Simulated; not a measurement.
# Ge3Sb2Te6: B on a Te site, part 2 of 4

Aim: put B on a Te site into a supercell of Ge3Sb2Te6 (C2/m host), relax it, and see where its spin, its levels and any extra charge sit.

DFT PBE, scalar-relativistic, plane waves, PAW. The steps go on from the part before.

**3. Relaxing the defect cell**

Atoms within 3.2 Å of the site are nudged at random by about 0.03 Å, and the nearest get small starting moments, so that symmetry and spin can break.

Changes to input.yaml since step 2:

```diff
@@ -6,7 +6,7 @@
   atoms:
-    - { symbol: Ge, position: [0.330194, 0.830194, 0.171357] }
-    - { symbol: Ge, position: [0.830194, 0.330194, 0.171357] }
+    - { symbol: Ge, position: [0.3291961779, 0.8366693315, 0.1686380344], spin: 0.5 }
+    - { symbol: Ge, position: [0.8311123648, 0.3262380833, 0.1719428129], spin: 0.5 }
     - { symbol: Ge, position: [0.330194, 0.330194, 0.671357] }
     - { symbol: Ge, position: [0.830194, 0.830194, 0.671357] }
-    - { symbol: Ge, position: [0.25, 0.25, 0.0] }
+    - { symbol: Ge, position: [0.2488494323, 0.2539609138, 0.0001220961], spin: 0.5 }
     - { symbol: Ge, position: [0.75, 0.75, 0.0] }
@@ -14,3 +14,3 @@
     - { symbol: Ge, position: [0.75, 0.25, 0.5] }
-    - { symbol: Ge, position: [0.169806, 0.169806, 0.328643] }
+    - { symbol: Ge, position: [0.1705301536, 0.1735644134, 0.3244673928], spin: 0.5 }
     - { symbol: Ge, position: [0.669806, 0.669806, 0.328643] }
@@ -18,3 +18,3 @@
     - { symbol: Ge, position: [0.669806, 0.169806, 0.828643] }
-    - { symbol: Sb, position: [0.915061, 0.915061, 0.332908] }
+    - { symbol: Sb, position: [0.9138498701, 0.9120288932, 0.3349064998], spin: 0.5 }
     - { symbol: Sb, position: [0.415061, 0.415061, 0.332908] }
@@ -26,3 +26,3 @@
     - { symbol: Sb, position: [0.084939, 0.084939, 0.667092] }
-    - { symbol: Te, position: [0.088212, 0.088212, 0.167599] }
+    - { symbol: B, position: [0.0887954598, 0.0891315012, 0.165616141], spin: 0.5 }
     - { symbol: Te, position: [0.588212, 0.588212, 0.167599] }
@@ -50,2 +50,4 @@
     - { symbol: Te, position: [0.670511, 0.670511, 0.834699] }
+magnetization:
+  spin_polarized: true
 basis:
@@ -63,5 +65,10 @@
   stress: false
-  eigenvalues: true
+  eigenvalues: false
   bader: false
-  write_density: true
+  write_density: false
   volumetric_format: npy
+  populations: true
+relax:
+  adjacent_minimum: "off"
+  max_steps: 30
+  f_tol: 0.05
```

Launch:

```
$ dft run input.yaml --threads 8 --pin off --max-ram 16384MiB --backend cpu --events-out ev --progress --plain --runs-dir out
```

Output:

```text
settings of this run that can trade accuracy for cost: output.eigenvalues: false. Do not mix this run's numbers with those of runs without the same settings; the input reference describes each key
Warning: RAYON_NUM_THREADS=8 ignored (pool sized by the plan → 8); use --threads N
Engine: dft, x86_64-unknown-linux-gnu
Pseudopotentials: kind: paw
Pseudopotential: Ge, paw, valence charge 14, recommended cutoff 420 eV (normal), Ge.paw
Pseudopotential: Sb, paw, valence charge 15, recommended cutoff 420 eV (normal), Sb.paw
Pseudopotential: B, paw, valence charge 3, recommended cutoff 420 eV (normal), B.paw
Pseudopotential: Te, paw, valence charge 16, recommended cutoff 420 eV (normal), Te.paw
Functional definition: PBE
  parameter kappa = 0.804
  parameter beta = 0.06672455060314922
  exchange = pbe_x(kappa = kappa, mu = beta*pi^2/3)
  correlation = pbe_c(beta = beta)
Crystal: 44 atoms, lattice volume = 1348.234 Å³
Basis set: ecut = 420 eV, 26395 PW (Γ), exchange–correlation on 144×144×192 points (8 copies of the dense FFT grid, shifted against one another)
Bands: 398, of which v1, the nominal top of the filled ones, is band 330 counted from 1 (329 counted from 0)
Symmetry: 1 space group operations
Space group: P1 (ITA 1), of the structure as read, at distance tolerance 1.1e-4 Å
Magnetic group: BNS 1.1 (UNI 1), of the structure as read, at distance tolerance 1.1e-4 Å
k-points: 1
Non-local potential: Ge, projectors of the file, l = 0: 2, l = 1: 2, l = 2: 3, l = 3: 1
Non-local potential: Sb, projectors of the file, l = 0: 2, l = 1: 2, l = 2: 2, l = 3: 2
Non-local potential: B, projectors of the file, l = 0: 2, l = 1: 2, l = 2: 1
Non-local potential: Te, projectors of the file, l = 0: 2, l = 1: 2, l = 2: 2, l = 3: 2
PAW form: soft (Blöchl's): semilocal exchange-correlation on the pseudo side does not see the compensation charge
PAW one-centre angular grid: Ge, 590 points (default); XC on 64 Gauss nodes
PAW one-centre angular grid: Sb, 590 points (default); XC on 64 Gauss nodes
PAW one-centre angular grid: B, 110 points (default); XC on 64 Gauss nodes
PAW one-centre angular grid: Te, 590 points (default); XC on 64 Gauss nodes
Initial density: superposition of atomic densities (chi_scale 0.1, normalization cell)
Starting moments: Σ|m| = 3 μB on 6 of 44 sites
Initial wavefunctions: pseudopotential atomic-orbital guess
Functional: x = pbe(κ = 0.804, μ = 0.2195149727645171), c = pbe(β = 0.06672455060314922)
iter 1 solved again at ethr=1.12e-3 eV; its pass at ethr=3.10e-3 eV (dr2=7.39e0 eV) is discarded
SCF iter   1: F=—  HF=-264105.336934 eV  |F-HF|=—  |Δ(HF+E_count)|=         —  Δρ=1.57e-2 (↑1.57e-2 ↓1.48e-2)  dr2=7.33e0  dr2_m=2.14e0  M=1.201 μB ∫|m|=1.471 μB  β_m=0.30  ethr=1.12e-3  ⟨swp⟩=4.0  Hψ=3981  notcnv=0
preconditioner: auto → Resta (q_TF=auto, 2.421 Å⁻¹)  ε∞=4.5  [insulator: Δε(μ)=0.078 eV  Ē_g=8.211 eV  σ=0.050 eV  W_gap=0.72  n_scr=314 (ndim 8)  ℏωp=15.3 eV  f_vac=0.035  D(μ)=16.25/eV (n_scr^D=78)  ε∞_Penn≈4.5]
spin=Collinear: Resta preconditioning applied to the charge; magnetization (m = ρ↑ − ρ↓) channel mixes plain (no charge-response kernel on spin).
SCF iter   2: F=—  HF=-264104.521455 eV  |F-HF|=—  |Δ(HF+E_count)|=   8.15e-1  Δρ=1.09e-2 (↑1.09e-2 ↓1.04e-2)  dr2=2.52e0  dr2_m=1.06e0  M=1.087 μB ∫|m|=1.306 μB  β_m=0.30  ethr=1.11e-3  ⟨swp⟩=2.0  Hψ=931  notcnv=0
SCF iter   3: F=—  HF=-264104.211170 eV  |F-HF|=—  |Δ(HF+E_count)|=   3.10e-1  Δρ=7.02e-3 (↑7.02e-3 ↓6.97e-3)  dr2=3.85e-1  dr2_m=5.25e-1  M=1.082 μB ∫|m|=1.300 μB  β_m=0.30  ethr=3.82e-4  ⟨swp⟩=3.5  Hψ=1119  notcnv=0  defer=58
SCF iter   4: F=—  HF=-264104.237866 eV  |F-HF|=—  |Δ(HF+E_count)|=   2.67e-2  Δρ=4.85e-3 (↑4.85e-3 ↓4.83e-3)  dr2=1.25e-1  dr2_m=2.61e-1  M=1.074 μB ∫|m|=1.285 μB  β_m=0.30  ethr=5.85e-5  ⟨swp⟩=1.5  Hψ=890  notcnv=0  defer=58
SCF iter   5: F=—  HF=-264104.262100 eV  |F-HF|=—  |Δ(HF+E_count)|=   2.42e-2  Δρ=3.30e-3 (↑3.30e-3 ↓3.28e-3)  dr2=2.02e-2  dr2_m=1.30e-1  M=1.085 μB ∫|m|=1.296 μB  β_m=0.30  ethr=1.89e-5  ⟨swp⟩=2.0  Hψ=827  notcnv=0  defer=58
SCF iter   6: F=—  HF=-264104.274789 eV  |F-HF|=—  |Δ(HF+E_count)|=   1.27e-2  Δρ=2.30e-3 (↑2.30e-3 ↓2.30e-3)  dr2=4.75e-3  dr2_m=6.47e-2  M=1.077 μB ∫|m|=1.289 μB  β_m=0.30  ethr=3.07e-6  ⟨swp⟩=2.0  Hψ=813  notcnv=0  defer=58
SCF iter   7: F=—  HF=-264104.279652 eV  |F-HF|=—  |Δ(HF+E_count)|=   4.86e-3  Δρ=1.63e-3 (↑1.62e-3 ↓1.63e-3)  dr2=1.18e-3  dr2_m=3.23e-2  M=1.073 μB ∫|m|=1.289 μB  β_m=0.30  ethr=7.21e-7  ⟨swp⟩=2.0  Hψ=827  notcnv=0  defer=58
Mixer restart at iter 7: flushing history
spin-set hold released at iteration 7 (site moments contracting): the magnetisation degrees of freedom join the quasi-Newton model from the next iteration; the mixer history was flushed
SCF iter   8: F=—  HF=-264104.281947 eV  |F-HF|=—  |Δ(HF+E_count)|=   2.29e-3  Δρ=1.15e-3 (↑1.14e-3 ↓1.15e-3)  dr2=6.96e-4  dr2_m=1.62e-2  M=1.066 μB ∫|m|=1.288 μB  β_m=0.65  ethr=1.80e-7  ⟨swp⟩=2.0  Hψ=840  notcnv=0  defer=58
SCF iter   9: F=—  HF=-264104.285437 eV  |F-HF|=—  |Δ(HF+E_count)|=   3.49e-3  Δρ=1.00e-4 (↑8.18e-5 ↓1.00e-4)  dr2=5.30e-4  dr2_m=8.62e-5  M=1.047 μB ∫|m|=1.292 μB  β_m=0.78  ethr=1.06e-7  ⟨swp⟩=3.0  Hψ=1192  notcnv=0  defer=58
SCF iter  10: F=—  HF=-264104.285693 eV  |F-HF|=—  |Δ(HF+E_count)|=   2.56e-4  Δρ=8.16e-5 (↑8.16e-5 ↓7.16e-5)  dr2=4.55e-4  dr2_m=6.19e-5  M=1.041 μB ∫|m|=1.293 μB  β_m=0.89  ethr=8.05e-8  ⟨swp⟩=2.0  Hψ=908  notcnv=0  defer=115
SCF iter  11: F=—  HF=-264104.285936 eV  |F-HF|=—  |Δ(HF+E_count)|=   2.43e-4  Δρ=6.63e-5 (↑5.13e-5 ↓6.63e-5)  dr2=8.09e-5  dr2_m=3.88e-5  M=1.036 μB ∫|m|=1.301 μB  β_m=0.94  ethr=6.91e-8  ⟨swp⟩=2.0  Hψ=860  notcnv=0  defer=115
SCF iter  12: F=—  HF=-264104.286197 eV  |F-HF|=—  |Δ(HF+E_count)|=   2.61e-4  Δρ=5.55e-5 (↑5.55e-5 ↓3.97e-5)  dr2=2.66e-4  dr2_m=1.97e-5  M=1.030 μB ∫|m|=1.311 μB  β_m=0.81  ethr=9.48e-9  ⟨swp⟩=4.0  Hψ=2010  notcnv=0  recentre
SCF iter  13: F=—  HF=-264104.286326 eV  |F-HF|=—  |Δ(HF+E_count)|=   1.29e-4  Δρ=3.58e-5 (↑3.58e-5 ↓3.04e-5)  dr2=8.40e-5  dr2_m=1.04e-5  M=1.026 μB ∫|m|=1.328 μB  β_m=0.84  ethr=1.23e-8  ⟨swp⟩=3.0  Hψ=1156  notcnv=0  defer=115
SCF iter  14: F=—  HF=-264104.286396 eV  |F-HF|=—  |Δ(HF+E_count)|=   6.97e-5  Δρ=2.31e-5 (↑2.31e-5 ↓2.24e-5)  dr2=2.60e-5  dr2_m=5.35e-6  M=1.023 μB ∫|m|=1.343 μB  β_m=0.92  ethr=9.48e-9  ⟨swp⟩=4.0  Hψ=1856  notcnv=0
SCF iter  15: F=—  HF=-264104.286449 eV  |F-HF|=—  |Δ(HF+E_count)|=   5.33e-5  Δρ=1.81e-5 (↑1.81e-5 ↓1.13e-5)  dr2=2.54e-5  dr2_m=1.98e-6  M=1.021 μB ∫|m|=1.360 μB  β_m=0.89  ethr=3.95e-9  ⟨swp⟩=4.0  Hψ=1871  notcnv=0
SCF iter  16: F=—  HF=-264104.286471 eV  |F-HF|=—  |Δ(HF+E_count)|=   2.15e-5  Δρ=8.67e-6 (↑8.67e-6 ↓5.66e-6)  dr2=2.23e-6  dr2_m=5.31e-7  M=1.020 μB ∫|m|=1.379 μB  β_m=0.94  ethr=3.85e-9  ⟨swp⟩=4.0  Hψ=1829  notcnv=0
SCF iter  17: F=-264104.286473 eV  HF=-264104.286474 eV  |F-HF|=5.76e-7  |Δ(HF+E_count)|=   3.48e-6  Δρ=4.55e-6 (↑4.55e-6 ↓4.10e-6)  dr2=1.15e-6  dr2_m=1.75e-7  M=1.020 μB ∫|m|=1.386 μB  ethr=3.39e-10  ⟨swp⟩=3.0  Hψ=1685  notcnv=0
SCF 1 converged in 17 iterations: F = -264104.286473 eV  dr2 = 1.15e-6
relax step   1: F+E_penalty+E_count = -264104.28647346 eV  Δ(F+E_penalty+E_count) = +0.000e0 eV  max|allowed force component| = 1.060e0 eV/Å  Δτ_max = 0.0000 Å  (17 SCF iters, dr2 threshold 6.25e-5 eV, accepted)
[... from here on, the SCF cycles and remarks between the steps are left out ...]
relax step   2: F+E_penalty+E_count = -264104.98162260 eV  Δ(F+E_penalty+E_count) = -6.951e-1 eV  max|allowed force component| = 9.624e-1 eV/Å  Δτ_max = 0.1981 Å  (6 SCF iters, dr2 threshold 7.02e-5 eV, accepted)
relax step   3: F+E_penalty+E_count = -264105.58803501 eV  Δ(F+E_penalty+E_count) = -6.064e-1 eV  max|allowed force component| = 1.170e0 eV/Å  Δτ_max = 0.1950 Å  (13 SCF iters, dr2 threshold 5.79e-5 eV, accepted)
relax step   4: F+E_penalty+E_count = -264106.20709166 eV  Δ(F+E_penalty+E_count) = -6.191e-1 eV  max|allowed force component| = 1.022e0 eV/Å  Δτ_max = 0.1914 Å  (6 SCF iters, dr2 threshold 1.00e-4 eV, accepted)
relax step   5: F+E_penalty+E_count = -264106.81771414 eV  Δ(F+E_penalty+E_count) = -6.106e-1 eV  max|allowed force component| = 8.557e-1 eV/Å  Δτ_max = 0.1965 Å  (7 SCF iters, dr2 threshold 1.00e-4 eV, accepted)
relax step   6: F+E_penalty+E_count = -264107.25338675 eV  Δ(F+E_penalty+E_count) = -4.357e-1 eV  max|allowed force component| = 7.050e-1 eV/Å  Δτ_max = 0.1951 Å  (7 SCF iters, dr2 threshold 1.00e-4 eV, accepted)
relax step   7: F+E_penalty+E_count = -264107.49178270 eV  Δ(F+E_penalty+E_count) = -2.384e-1 eV  max|allowed force component| = 3.263e-1 eV/Å  Δτ_max = 0.1984 Å  (6 SCF iters, dr2 threshold 1.00e-4 eV, accepted)
relax step   8: F+E_penalty+E_count = -264107.75999972 eV  Δ(F+E_penalty+E_count) = -2.682e-1 eV  max|allowed force component| = 4.397e-1 eV/Å  Δτ_max = 0.2000 Å  (16 SCF iters, dr2 threshold 2.28e-5 eV, accepted)
relax step   9: F+E_penalty+E_count = -264108.05107804 eV  Δ(F+E_penalty+E_count) = -2.911e-1 eV  max|allowed force component| = 6.450e-1 eV/Å  Δτ_max = 0.1950 Å  (8 SCF iters, dr2 threshold 4.14e-5 eV, accepted)
relax step  10: F+E_penalty+E_count = -264108.39377343 eV  Δ(F+E_penalty+E_count) = -3.427e-1 eV  max|allowed force component| = 3.183e-1 eV/Å  Δτ_max = 0.1642 Å  (7 SCF iters, dr2 threshold 1.00e-4 eV, accepted)
relax step  11: F+E_penalty+E_count = -264108.54337762 eV  Δ(F+E_penalty+E_count) = -1.496e-1 eV  max|allowed force component| = 2.539e-1 eV/Å  Δτ_max = 0.1950 Å  (7 SCF iters, dr2 threshold 2.47e-5 eV, accepted)
relax step  12: F+E_penalty+E_count = -264108.65867259 eV  Δ(F+E_penalty+E_count) = -1.153e-1 eV  max|allowed force component| = 2.030e-1 eV/Å  Δτ_max = 0.1453 Å  (7 SCF iters, dr2 threshold 1.57e-5 eV, accepted)
relax step  13: F+E_penalty+E_count = -264108.77749981 eV  Δ(F+E_penalty+E_count) = -1.188e-1 eV  max|allowed force component| = 2.106e-1 eV/Å  Δτ_max = 0.2000 Å  (7 SCF iters, dr2 threshold 2.62e-5 eV, accepted)
relax step  14: F+E_penalty+E_count = -264108.85786964 eV  Δ(F+E_penalty+E_count) = -8.037e-2 eV  max|allowed force component| = 1.453e-1 eV/Å  Δτ_max = 0.1753 Å  (7 SCF iters, dr2 threshold 2.83e-5 eV, accepted)
relax step  15: F+E_penalty+E_count = -264108.93371636 eV  Δ(F+E_penalty+E_count) = -7.585e-2 eV  max|allowed force component| = 1.021e-1 eV/Å  Δτ_max = 0.1960 Å  (7 SCF iters, dr2 threshold 1.00e-5 eV, accepted)
relax step  16: F+E_penalty+E_count = -264108.97944373 eV  Δ(F+E_penalty+E_count) = -4.573e-2 eV  max|allowed force component| = 1.177e-1 eV/Å  Δτ_max = 0.1369 Å  (8 SCF iters, dr2 threshold 4.96e-6 eV, accepted)
relax step  17: F+E_penalty+E_count = -264109.00797790 eV  Δ(F+E_penalty+E_count) = -2.853e-2 eV  max|allowed force component| = 1.152e-1 eV/Å  Δτ_max = 0.0971 Å  (7 SCF iters, dr2 threshold 6.84e-6 eV, accepted)
relax step  18: F+E_penalty+E_count = -264109.02945984 eV  Δ(F+E_penalty+E_count) = -2.148e-2 eV  max|allowed force component| = 7.800e-2 eV/Å  Δτ_max = 0.0880 Å  (7 SCF iters, dr2 threshold 1.27e-5 eV, accepted)
relax step  19: F+E_penalty+E_count = -264109.04347890 eV  Δ(F+E_penalty+E_count) = -1.402e-2 eV  max|allowed force component| = 6.176e-2 eV/Å  Δτ_max = 0.0718 Å  (7 SCF iters, dr2 threshold 2.79e-6 eV, accepted)
relax step  20: F+E_penalty+E_count = -264109.05540433 eV  Δ(F+E_penalty+E_count) = -1.193e-2 eV  max|allowed force component| = 5.910e-2 eV/Å  Δτ_max = 0.0892 Å  (13 SCF iters, accepted)
relax step  21: F+E_penalty+E_count = -264109.06559077 eV  Δ(F+E_penalty+E_count) = -1.019e-2 eV  max|allowed force component| = 7.035e-2 eV/Å  Δτ_max = 0.0601 Å  (12 SCF iters, accepted)
relax step  22: F+E_penalty+E_count = -264109.08222626 eV  Δ(F+E_penalty+E_count) = -1.664e-2 eV  max|allowed force component| = 8.980e-2 eV/Å  Δτ_max = 0.0991 Å  (7 SCF iters, dr2 threshold 4.53e-6 eV, accepted)
relax step  23: F+E_penalty+E_count = -264109.11254620 eV  Δ(F+E_penalty+E_count) = -3.032e-2 eV  max|allowed force component| = 1.505e-1 eV/Å  Δτ_max = 0.1948 Å  (7 SCF iters, dr2 threshold 8.06e-6 eV, accepted)
relax step  24: F+E_penalty+E_count = -264109.15648249 eV  Δ(F+E_penalty+E_count) = -4.394e-2 eV  max|allowed force component| = 1.948e-1 eV/Å  Δτ_max = 0.1935 Å  (7 SCF iters, dr2 threshold 2.27e-5 eV, accepted)
relax step  25: F+E_penalty+E_count = -264109.24838238 eV  Δ(F+E_penalty+E_count) = -9.190e-2 eV  max|allowed force component| = 2.065e-1 eV/Å  Δτ_max = 0.1939 Å  (6 SCF iters, dr2 threshold 3.79e-5 eV, accepted)
relax step  26: F+E_penalty+E_count = -264109.34543433 eV  Δ(F+E_penalty+E_count) = -9.705e-2 eV  max|allowed force component| = 1.828e-1 eV/Å  Δτ_max = 0.1954 Å  (6 SCF iters, dr2 threshold 4.26e-5 eV, accepted)
relax step  27: F+E_penalty+E_count = -264109.42873368 eV  Δ(F+E_penalty+E_count) = -8.330e-2 eV  max|allowed force component| = 1.785e-1 eV/Å  Δτ_max = 0.1953 Å  (7 SCF iters, dr2 threshold 2.62e-5 eV, accepted)
relax step  28: F+E_penalty+E_count = -264109.49228892 eV  Δ(F+E_penalty+E_count) = -6.356e-2 eV  max|allowed force component| = 1.358e-1 eV/Å  Δτ_max = 0.2000 Å  (7 SCF iters, dr2 threshold 2.50e-5 eV, accepted)
relax step  29: F+E_penalty+E_count = -264109.52841343 eV  Δ(F+E_penalty+E_count) = -3.612e-2 eV  max|allowed force component| = 1.368e-1 eV/Å  Δτ_max = 0.1924 Å  (7 SCF iters, dr2 threshold 1.07e-5 eV, accepted)
relax step  30: F+E_penalty+E_count = -264109.53713240 eV  Δ(F+E_penalty+E_count) = -8.719e-3 eV  max|allowed force component| = 1.459e-1 eV/Å  Δτ_max = 0.0901 Å  (9 SCF iters, accepted)
Step failed. What follows is not a result of the run: it is the report of the last solve that finished, which converged after 9 SCF iterations.
Magnetization: 0.0013 μB (329.5006 up, 329.4994 down)
Absolute magnetization: 0.0016 μB (∫|ρ↑−ρ↓|, with the PAW one-centre terms)
Spin contamination: 0.0000 ħ² per cell (⟨S²⟩ above its minimum at these occupations)
Per-site moments (μB) at R_I (Å): [(2.8622301096835403e-5, 0.9467616066116767), (4.347698160673273e-5, 1.1278106976224047), (9.421939918866053e-7, 1.126269037440012), (1.9530990218901102e-6, 1.1287039740309133), (3.1366338424369825e-6, 0.8978493313296811), (6.085059689740008e-6, 1.1500770555895288), (8.829593070108683e-7, 1.1454202763526855), (-1.0007841547382715e-6, 1.148642514669877), (3.7064271442970917e-6, 0.8614919530307937), (2.780618919083833e-6, 1.1296762874982778), (3.339483958414757e-5, 1.1331963550162256), (2.4703787230010784e-5, 1.1349165972826796), (-1.2406456368751883e-7, 0.9483935559372546), (-2.1378983561998716e-7, 1.2000216446706813), (-8.335091143542029e-7, 1.2144539320084178), (1.8836805861572624e-6, 1.2091586161506271), (1.2252728976721664e-5, 1.2278899197476514), (2.146381323025696e-6, 1.2270217345300776), (4.710393018173894e-6, 1.170207189932157), (1.1291261452851533e-5, 1.1999942410365014), (1.8798870906561957e-5, 0.8614919530307937), (1.0637204945660689e-5, 1.158864722289204), (3.749585811037261e-5, 1.1658265835996258), (2.9935079138623105e-5, 1.1589623643040319), (2.7734664411857504e-5, 1.1365923968556388), (2.005129336590812e-5, 1.1278106976224047), (6.139321577622022e-6, 1.1296762874982778), (7.269054081987157e-6, 1.1287039740309133), (-6.215894458310807e-7, 1.0997644283024073), (3.1601607918273356e-6, 1.1890512050670674), (7.239581968332945e-6, 1.1331963550162256), (2.7513705484250072e-5, 1.1999942410365014), (5.898229318403977e-5, 1.2278899197476514), (4.4431674868488216e-5, 1.2238959546626558), (3.3141521981658404e-5, 1.170207189932157), (7.522590053473816e-6, 1.1902637068192203), (3.096083793752967e-5, 1.1353209169494713), (2.8393898431086787e-5, 1.1333277721609478), (7.0964885639992e-5, 1.126269037440012), (1.5044817514324242e-5, 1.1514231579293752), (2.833847787647954e-5, 1.17416161939846), (3.612078693885452e-5, 1.1667722731394068), (1.822108011155843e-5, 1.1409099726989789), (9.863671805665785e-6, 1.2144539320084178)]
Free energy (F): -264109.537132 eV
Harris-Foulkes:  -264109.537132 eV  (|F-HF|=5.53e-8)
Internal energy: -264109.508923 eV  (E = F + TS)
E sigma→0 (E₀):  -264109.523028 eV
Entropy (-TS):   -0.028209 eV (-0.641 meV/atom)
Fermi energy:    8.340864 eV
--- Per-component energies (eV) ---
  E_band       = -9504.778834
  E_kinetic    = 7145.797736
  E_local      = -74010.387070  (includes V_loc(G=0)·N_el)
  E_nonlocal   = 741.630083
  E_hartree    = 38456.738630
  E_xc         = -4890.426405
  E_vxc        = -3955.447035  (∫ρ·V_xc dr)
  E_paw        = -168091.937257  (= ΣΔE_a)
  E_vpaw       = -16339.851385  (= ΣTr[D̂ρ^β])
  E_aug_tail   = -0.000679  (compensation charges beyond the density's cutoff)
  E_ewald      = -63460.923960
  E_smearing   = -0.028209  (= −TS)
  E_closure    = -0.000000  (closes the sum)
  Σ components = -264109.537132   (vs F -264109.537132, Δ=0.00e0)
--- Forces (eV/Å), atoms counted from 1 ---
  atom   1  Ge     0.02060759     0.00063435    -0.00331093
  atom   2  Ge     0.02354617    -0.02072398     0.02839890
  atom   3  Ge     0.00016345    -0.00071469    -0.01550296
  atom   4  Ge     0.01703654     0.00087534    -0.02125225
  atom   5  Ge    -0.00691564     0.00635393     0.01756889
  atom   6  Ge     0.02748103     0.00868904     0.02969068
  atom   7  Ge    -0.04028009    -0.00401313     0.00631709
  atom   8  Ge    -0.02405448     0.02112605     0.01883194
  atom   9  Ge     0.04815946     0.01635454    -0.02423303
  atom  10  Ge    -0.14587121     0.02224132     0.09589000
  atom  11  Ge     0.00465206    -0.01582218    -0.03167291
  atom  12  Ge     0.01150969    -0.00700265    -0.00041373
  atom  13  Sb    -0.01383556    -0.01939417     0.02237364
  atom  14  Sb    -0.02160787     0.02792451    -0.00122894
  atom  15  Sb    -0.04394576     0.01051624     0.00403361
  atom  16  Sb     0.04399048     0.02401006    -0.00834456
  atom  17  Sb    -0.04521371    -0.01860772     0.05904250
  atom  18  Sb    -0.01152501    -0.01613811    -0.00815844
  atom  19  Sb    -0.00430460    -0.00171880     0.01046307
  atom  20  Sb    -0.02714125     0.01441299    -0.00443330
  atom  21  B     -0.03485364     0.00176447    -0.01564011
  atom  22  Te     0.02926406     0.03301799    -0.02015192
  atom  23  Te     0.06636243     0.03549445    -0.01320577
  atom  24  Te     0.01621802    -0.00025826     0.00445970
  atom  25  Te    -0.03082459    -0.02710787    -0.03227659
  atom  26  Te     0.01089162    -0.01803645     0.00371587
  atom  27  Te     0.09574594    -0.02377119    -0.02346140
  atom  28  Te    -0.03320665    -0.02490813     0.02189457
  atom  29  Te    -0.01959188     0.01082483     0.01132996
  atom  30  Te     0.08832268     0.00254609    -0.05063804
  atom  31  Te     0.00293366    -0.00494524    -0.02128675
  atom  32  Te    -0.00302707    -0.02893926    -0.02260287
  atom  33  Te     0.02121722    -0.01265314    -0.04188258
  atom  34  Te    -0.02239630     0.03315065     0.04247639
  atom  35  Te     0.01379911     0.01140886    -0.04501294
  atom  36  Te    -0.01109561     0.01364914    -0.00689955
  atom  37  Te     0.04034609    -0.03911736     0.00020350
  atom  38  Te    -0.01320417    -0.02639333    -0.01024820
  atom  39  Te     0.00158238     0.02559914     0.00235394
  atom  40  Te     0.00002092     0.00359901     0.00163396
  atom  41  Te     0.00247596    -0.00608091     0.01037390
  atom  42  Te    -0.01522513     0.02636257    -0.00332340
  atom  43  Te     0.01682620    -0.00113055    -0.00628612
  atom  44  Te    -0.03502547    -0.03307362     0.04041658
  max |Σ_I F_I| component: 7.05e-6 eV/Å
End of that report.
Error: geometry relaxation did not converge after 30 steps: max|allowed force component| = 1.46e-1 eV/Å (threshold 5.0e-2). Raise `relax.max_steps` over both its present limit and 30, loosen `relax.f_tol`, or start from a geometry closer to equilibrium. Where this run's directory can be resumed (`checkpoint.write`), a resume goes on for up to `relax.max_steps` more
```

Wall time 3.2 min (8 threads of Intel Xeon 6975P-C (Granite Rapids), shared host); peak memory 3.1 GiB.

| step | energy from step 1 (eV) | largest force component (eV/Å) |
| --- | --- | --- |
| 1 | 0.000 | 1.060 |
| 3 | -1.302 | 1.170 |
| 5 | -2.531 | 0.856 |
| 7 | -3.205 | 0.326 |
| 9 | -3.765 | 0.645 |
| 11 | -4.257 | 0.254 |
| 13 | -4.491 | 0.211 |
| 15 | -4.647 | 0.102 |
| 17 | -4.722 | 0.115 |
| 19 | -4.757 | 0.062 |
| 21 | -4.779 | 0.070 |
| 23 | -4.826 | 0.151 |
| 25 | -4.962 | 0.206 |
| 27 | -5.142 | 0.178 |
| 29 | -5.242 | 0.137 |

The walk ended before the forces met the tolerance; the lowest geometry on it is used below, as a partly relaxed defect.

(Continued in part 3 of 4.)
